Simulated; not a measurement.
**PtPb: stress in a strained cell**

PtPb is deformed so: equal xx and yy strain of +2 %. What stress and forces result, by LAPW, PAW and all-electron datasets made for the crystal?

Method: DFT LDA, scalar-relativistic.

### Step 1. Starting point

The structure is hexagonal, space group P6_3/mmc (No. 194). Conventional cell: a = 4.250 Å, b = 4.250 Å, c = 5.456 Å, α = 90.00°, β = 90.00°, γ = 120.00°. Pt (site symmetry -6m2) is surrounded by 6 Pb at 2.81 Å. Pb (site symmetry -3m) is surrounded by 2 Pb at 2.73 Å and 6 Pt at 2.81 Å.

Coordinates:

```
CELL_PARAMETERS angstrom
4.25000 0.00000 0.00000
-2.12500 3.68061 0.00000
0.00000 0.00000 5.45600
ATOMIC_POSITIONS crystal
Pt 0.33333 0.66667 0.25000
Pt 0.66667 0.33333 0.75000
Pb 0.00000 0.00000 0.00000
Pb 0.00000 0.00000 0.50000
```

Atoms are numbered in the order of the input: Pt1, Pt2, Pb3, Pb4.

### Step 2. After the deformation

Space group P6_3/mmc before, P6_3/mmc after.

### Step 3. Full-potential LAPW

The input, input.yaml:

```yaml
crystal:
  lattice:
    - [4.3350008983, 0.0, 0.0]
    - [-2.1675004492, 3.7542209034, 0.0]
    - [0.0, 0.0, 5.456]
  atoms:
    - { symbol: Pt, position: [0.3333333333, 0.6666666667, 0.25] }
    - { symbol: Pt, position: [0.6666666667, 0.3333333333, 0.75] }
    - { symbol: Pb, position: [0.0, 0.0, 0.0] }
    - { symbol: Pb, position: [0.0, 0.0, 0.5] }
kpoints:
  mp_grid: { grid: [10, 10, 7] }
  band_path:
    path:
      - [0.0, 0.0, 0.0]
      - [0.5, 0.0, 0.0]
      - [0.3333333333, 0.3333333333, 0.0]
      - [0.0, 0.0, 0.0]
      - [0.0, 0.0, 0.5]
      - [0.5, 0.0, 0.5]
      - [0.3333333333, 0.3333333333, 0.5]
      - [0.0, 0.0, 0.5]
      - [0.5, 0.0, 0.5]
    npoints: 5
scf:
  occupations: { method: fermi_dirac, width: 0.05 }
hamiltonian:
  xc: lda
  pseudopotentials: { kind: all_electron, lapw: { basis_error: 0.0005 } }
output:
  forces: true
  stress: true
  eigenvalues: true
```

Started as:

```
dft run input.yaml --threads 1 --pin off --max-ram 4096MiB --backend cpu --events-out ev --progress --plain --runs-dir out
```

What it wrote (excerpt; [...] marks lines left out):

```text
LAPW: plane waves up to 8.962 Å⁻¹, error target 5.0e-4 eV per atom; small_component_spin mean_spin; Pt in spheres of 1.364 Å, 42 of its electrons in bands, Dirac shells []; Pb in spheres of 1.364 Å, 46 of its electrons in bands, Dirac shells []
[...]
Pseudopotentials: kind: all_electron
Pseudopotential: Pt, LAPW, valence charge 42, Koelling and Harmon's equation, gaussian nucleus
Pseudopotential: Pb, LAPW, valence charge 46, Koelling and Harmon's equation, gaussian nucleus
Functional definition: SPW92
[...]
Crystal: 4 atoms, lattice volume = 88.794 Å³
Basis set: ecut = 306.00196793811585 eV, 1083 PW (Γ), exchange–correlation at level 2
Bands: 106, of which v1, the nominal top of the filled ones, is band 88 counted from 1 (87 counted from 0)
Symmetry: 24 space group operations
Space group: P63/mmc (ITA 194), of the structure as read, at distance tolerance 4.5e-5 Å
k-points: 56 of 700
[...]
SCF iter   1: F=—  HF=-2136882.854480 eV  |F-HF|=—  |Δ(HF+E_count)|=         —  Δρ=1.70e-2  dr2=1.58e-1  ethr=8.92e-5  ⟨swp⟩=3.0  Hψ=36196  notcnv=0
[...]
the basis was enlarged: its passes take 325.5 KiB over the memory plan, 1 of 1 planned eigensolver slots
[...]
SCF iter   8: F=-2136882.521764 eV  HF=-2136882.521764 eV  |F-HF|=9.31e-10  |Δ(HF+E_count)|=   1.02e-8  Δρ=2.12e-6  dr2=2.91e-9  ethr=1.00e-10  ⟨swp⟩=2.0  Hψ=17040  notcnv=0
[...]
NSCF: frozen V_eff on 41 k-points
SCF converged after 8 iterations
Free energy (F): -2136882.521764 eV
[...]
E sigma→0 (E₀):  -2136882.510409 eV
Entropy (-TS):   -0.022711 eV (-5.678 meV/atom)
Fermi energy:    19.694074 eV
[...]
--- Forces (eV/Å), atoms counted from 1 ---
  atom   1  Pt    -0.00000000     0.00000000     0.00000000
  atom   2  Pt     0.00000000    -0.00000000     0.00000000
  atom   3  Pb     0.00000000     0.00000000     0.00000000
  atom   4  Pb    -0.00000000    -0.00000000     0.00000000
[...]
--- Stress (GPa, compression-positive) ---
       -6.486302       0.000000       0.000000
        0.000000      -6.486302       0.000000
        0.000000       0.000000      19.620942
  P = ⅓ Tr σ = 2.2161 GPa (22.161 kbar)
--- Band table (eV; the first three rows and the last of 56) ---
[...]
```

Wall time 1.7 min (1 thread of Intel Xeon 6975P-C (Granite Rapids), shared host); peak memory 1.1 GiB.

In short: pressure 2.22 GPa; no gap.

### Step 4. Frozen-core PAW

The input, input.yaml:

```yaml
crystal:
  lattice:
    - [4.3350008983, 0.0, 0.0]
    - [-2.1675004492, 3.7542209034, 0.0]
    - [0.0, 0.0, 5.456]
  atoms:
    - { symbol: Pt, position: [0.3333333333, 0.6666666667, 0.25] }
    - { symbol: Pt, position: [0.6666666667, 0.3333333333, 0.75] }
    - { symbol: Pb, position: [0.0, 0.0, 0.0] }
    - { symbol: Pb, position: [0.0, 0.0, 0.5] }
kpoints:
  mp_grid: { grid: [10, 10, 7] }
scf:
  occupations: { method: fermi_dirac, width: 0.05 }
hamiltonian:
  xc: lda
  pseudopotentials: { kind: paw }
output:
  forces: true
  stress: true
  eigenvalues: true
  efg: { contact_densities: true }
  write_density: true
  write_potential: true
  elf: true
  volumetric_format: npy
```

Started as:

```
dft run input.yaml --threads 1 --pin off --max-ram 4096MiB --backend cpu --events-out ev --progress --plain --runs-dir out
```

What it wrote (excerpt; [...] marks lines left out):

```text
Pt, Pb: output.efg is read without spin–orbit coupling, which moves field gradients at and beside such atoms by some per cent and up to a factor of two; PAW files take it under magnetization.noncollinear and magnetization.spin_orbit
[...]
Pseudopotentials: kind: paw
Pseudopotential: Pt, paw, valence charge 18, recommended cutoff 420 eV (normal)
Pseudopotential: Pb, paw, valence charge 14, recommended cutoff 420 eV (normal)
Functional definition: SPW92
[...]
Crystal: 4 atoms, lattice volume = 88.794 Å³
Basis set: ecut = 420 eV, 1765 PW (Γ)
Bands: 39, of which v1, the nominal top of the filled ones, is band 32 counted from 1 (31 counted from 0)
Symmetry: 24 space group operations
Space group: P63/mmc (ITA 194), of the structure as read, at distance tolerance 4.5e-5 Å
k-points: 56 of 700
[...]
--- Stress (GPa, compression-positive) ---
       -6.501028       0.000000       0.000000
        0.000000      -6.501028       0.000000
        0.000000       0.000000      19.665313
  P = ⅓ Tr σ = 2.2211 GPa (22.211 kbar)
--- PAW observables at the nuclei: V_zz in 10²¹ V/m², potentials from the cell's mean, atoms counted from 1 ---
  atom   1  Pt V_zz =    +1.327418   η = 0.0000   by run symmetry: allowed
            electrostatic potential = -16121.266885 V   contact ρ = 12038603.638982 e/Å³
  atom   2  Pt V_zz =    +1.327418   η = 0.0000   by run symmetry: allowed
            electrostatic potential = -16121.266885 V   contact ρ = 12038603.638982 e/Å³
  atom   3  Pb V_zz =    +7.322811   η = 0.0000   by run symmetry: allowed
            electrostatic potential = -17486.361059 V   contact ρ = 16468695.262566 e/Å³
  atom   4  Pb V_zz =    +7.322811   η = 0.0000   by run symmetry: allowed
            electrostatic potential = -17486.361059 V   contact ρ = 16468695.262566 e/Å³
--- Band table (eV; the first three rows and the last of 56) ---
[...]
```

Run time: 8.9 s. Hardware: 1 thread of Intel Xeon 6975P-C (Granite Rapids), shared host; peak memory 0.57 GiB.

Result: pressure 2.22 GPa; no gap; Vzz Pt1 1.33 (η = 0.00), Pb3 7.32 (η = 0.00) (10²¹ V/m²).

Density in a lattice plane of the grid's cell (edges 4.34 and 5.46 Å, at 0.000 of the third edge), which holds Pb.

Ten even steps from '0' (0.11 e/Å³) to '9' (10.46 e/Å³):
```
76420000000000000246
33210000000000000123
11000000000000000001
00000000000000000000
00000000000000000000
00000000000000000000
11000000000000000001
33210000000000000123
76420000000000000246
98521000000000001258
76420000000000000246
33210000000000000123
11000000000000000001
00000000000000000000
00000000000000000000
00000000000000000000
11000000000000000001
33210000000000000123
76420000000000000246
98521000000000001258
```
Columns run along the first of these edges and rows up along the second, over one cell in 20 and 20 even steps from the bottom left corner. Atoms in the plane (fractional): Pb at (0.00, 0.00), Pb at (0.00, 0.50).

ELF in the same plane.

Values, 12 rows by 10 columns:
```
0.08 0.22 0.36 0.27 0.21 0.19 0.21 0.27 0.36 0.22
0.36 0.34 0.29 0.25 0.26 0.26 0.26 0.25 0.29 0.34
0.27 0.27 0.25 0.25 0.28 0.29 0.28 0.25 0.25 0.27
0.36 0.34 0.29 0.25 0.26 0.26 0.26 0.25 0.29 0.34
0.08 0.22 0.36 0.27 0.21 0.19 0.21 0.27 0.36 0.22
0.00 0.06 0.36 0.29 0.18 0.14 0.18 0.29 0.36 0.06
0.08 0.22 0.36 0.27 0.21 0.19 0.21 0.27 0.36 0.22
0.36 0.34 0.29 0.25 0.26 0.26 0.26 0.25 0.29 0.34
0.27 0.27 0.25 0.25 0.28 0.29 0.28 0.25 0.25 0.27
0.36 0.34 0.29 0.25 0.26 0.26 0.26 0.25 0.29 0.34
0.08 0.22 0.36 0.27 0.21 0.19 0.21 0.27 0.36 0.22
0.00 0.06 0.36 0.29 0.18 0.14 0.18 0.29 0.36 0.06
```
Columns run along the first of these edges and rows up along the second, over one cell in 10 and 12 even steps from the bottom left corner. Atoms in the plane (fractional): Pb at (0.00, 0.00), Pb at (0.00, 0.50).

Both are smooth fields of the valence electrons: close to the nuclei they are not physical.

### Step 5. All-electron PAW on datasets made for the crystal

input.yaml: that of step 4 with these lines changed.

```diff
@@ -16,3 +16,3 @@
   xc: lda
-  pseudopotentials: { kind: paw }
+  pseudopotentials: { kind: all_electron, datasets: crystal }
 output:
@@ -22,5 +22 @@
   efg: { contact_densities: true }
-  write_density: true
-  write_potential: true
-  elf: true
-  volumetric_format: npy
```

Started as:

```
dft run input.yaml --threads 1 --pin off --max-ram 4096MiB --backend cpu --events-out ev --progress --plain --runs-dir out
```

What it wrote (excerpt; [...] marks lines left out):

```text
[...]
band count auto-derived: 31 (N_el = 48.0; filled up to band 24; 29 by the electrons, moments and atoms)
Pt, Pb: output.efg is read without spin–orbit coupling, which moves field gradients at and beside such atoms by some per cent and up to a factor of two; PAW files take it under magnetization.noncollinear and magnetization.spin_orbit
[...]
Pseudopotentials: kind: all_electron
Pseudopotential: Pt, paw, valence charge 18, recommended cutoff 260 eV (normal), Koelling and Harmon's equation, gaussian nucleus
Pseudopotential: Pb, paw, valence charge 22, recommended cutoff 260 eV (normal), Koelling and Harmon's equation, gaussian nucleus
Functional definition: SPW92
[...]
Crystal: 4 atoms, lattice volume = 88.794 Å³
Basis set: ecut = 260 eV, 855 PW (Γ)
Bands: 31, of which v1, the nominal top of the filled ones, is band 24 counted from 1 (23 counted from 0)
[...]
        0.000000      -6.485848       0.000000
        0.000000       0.000000      19.621734
  P = ⅓ Tr σ = 2.2167 GPa (22.167 kbar)
  It holds what live shells' own plane waves past their cutoff add
--- PAW observables at the nuclei: V_zz in 10²¹ V/m², potentials from the cell's mean, atoms counted from 1 ---
  atom   1  Pt V_zz =    +1.374261   η = 0.0000   by run symmetry: allowed
            electrostatic potential = -16114.792901 V   contact ρ = 12031243.391431 e/Å³
  atom   2  Pt V_zz =    +1.374261   η = 0.0000   by run symmetry: allowed
            electrostatic potential = -16114.792901 V   contact ρ = 12031243.391431 e/Å³
  atom   3  Pb V_zz =    +8.002256   η = 0.0000   by run symmetry: allowed
            electrostatic potential = -17479.550808 V   contact ρ = 16456914.883058 e/Å³
  atom   4  Pb V_zz =    +8.002256   η = 0.0000   by run symmetry: allowed
            electrostatic potential = -17479.550808 V   contact ρ = 16456914.883058 e/Å³
--- Band table (eV; the first three rows and the last of 56) ---
[... band rows left out ...]
[...]
```

Wall time 20 s (1 thread of Intel Xeon 6975P-C (Granite Rapids), shared host); peak memory 0.92 GiB.

This run gives: pressure 2.22 GPa; no gap; Vzz Pt1 1.37 (η = 0.00), Pb3 8.00 (η = 0.00) (10²¹ V/m²).

### Step 6. Side by side

Stress (GPa, compression positive):

```csv
method,xx,yy,zz,yz,xz,xy
LAPW,-6.49,-6.49,19.62,0.00,0.00,0.00
PAW,-6.50,-6.50,19.67,0.00,0.00,0.00
crystal datasets,-6.49,-6.49,19.62,0.00,0.00,0.00
```

```
          method  pressure (GPa)  Vzz Pt1 (10²¹ V/m²)  Vzz Pb3 (10²¹ V/m²)  SCF cycles, all passes
            LAPW            2.22                    –                    –                       8
             PAW            2.22                 1.33                 7.32                       6
crystal datasets            2.22                 1.37                 8.00                      10
```

### Step 7. Outcome

```
                                 quantity                                           value
                                 pressure  LAPW 2.22, PAW 2.22, crystal datasets 2.22 GPa
largest shear or deviatoric stress (LAPW)                                       17.40 GPa
```

In words: The largest part of the stress beyond the pressure is 17.40 GPa in size, in the zz component; the atoms are carried along and not relaxed. No run of the undeformed cell stands beside it, so the pressure holds what the given cell had before the change. PAW: stress within 0.04 GPa of LAPW. Crystal datasets: stress within 0.01 GPa of LAPW. Spin-orbit coupling is left out, though the cell holds Pb; in elements this heavy it can shift bands and gaps by tenths of an eV.
